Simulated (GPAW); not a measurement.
The system is Sn3Se.

```xyz
4
Lattice="0.0000 3.7331 3.7331 3.7331 0.0000 3.7331 3.7331 3.7331 0.0000" Properties=species:S:1:pos:R:3 pbc="T T T"
Sn    3.7331    3.7331    3.7331
Sn    5.5997    5.5997    5.5997
Sn    1.8666    1.8666    1.8666
Se    0.0000    0.0000    0.0000
```

The cell comes from a database or a generator and needn't be the stable form of this composition.

```yaml
Program: GPAW 26.7.0
Task: relaxation of cell and atoms
Functional: PBEsol
Potentials_or_basis: PAW data sets generated in the run's folder for this functional
Cutoff: 600 eV
Basis: pw
k_mesh: 6 × 6 × 6
Occupations: fermi-dirac, width 0.05 eV
Spin: no spin polarisation
```

At the start: pressure -3.4 GPa; volume 26.01 Å³/atom.

Where does the relaxation end?

Over 4 steps the energy falls by 19.4 meV/atom and the volume is 24.34 Å³/atom (-6.4 %); space group Fm-3m (No. 225, to 0.05 Å).

The path:
```csv
step,energy change (eV),largest force (eV/Å),pressure (GPa),volume (Å³)
1,0.0000,0.0000,-3.40,104.05
2,-0.0126,0.0000,-3.15,103.44
3,-0.0769,0.0000,0.40,96.64
4,-0.0777,0.0000,-0.04,97.35
```

Final structure:
```
Sn Se
1.0
     0.00000    3.65114    3.65114
     3.65114    0.00000    3.65114
     3.65114    3.65114    0.00000
Sn Se
3 1
Direct
  0.50000 0.50000 0.50000
  0.75000 0.75000 0.75000
  0.25000 0.25000 0.25000
  0.00000 0.00000 0.00000
```

Caveat: the real-space grid changes only in steps as the cell moves.

Cost: the PBEsol cell relaxation behind this (4 atoms in its input) took 78 s of wall time on one thread of AMD EPYC 9R45 (Zen 5). The host was shared with other jobs, which can slow a run.
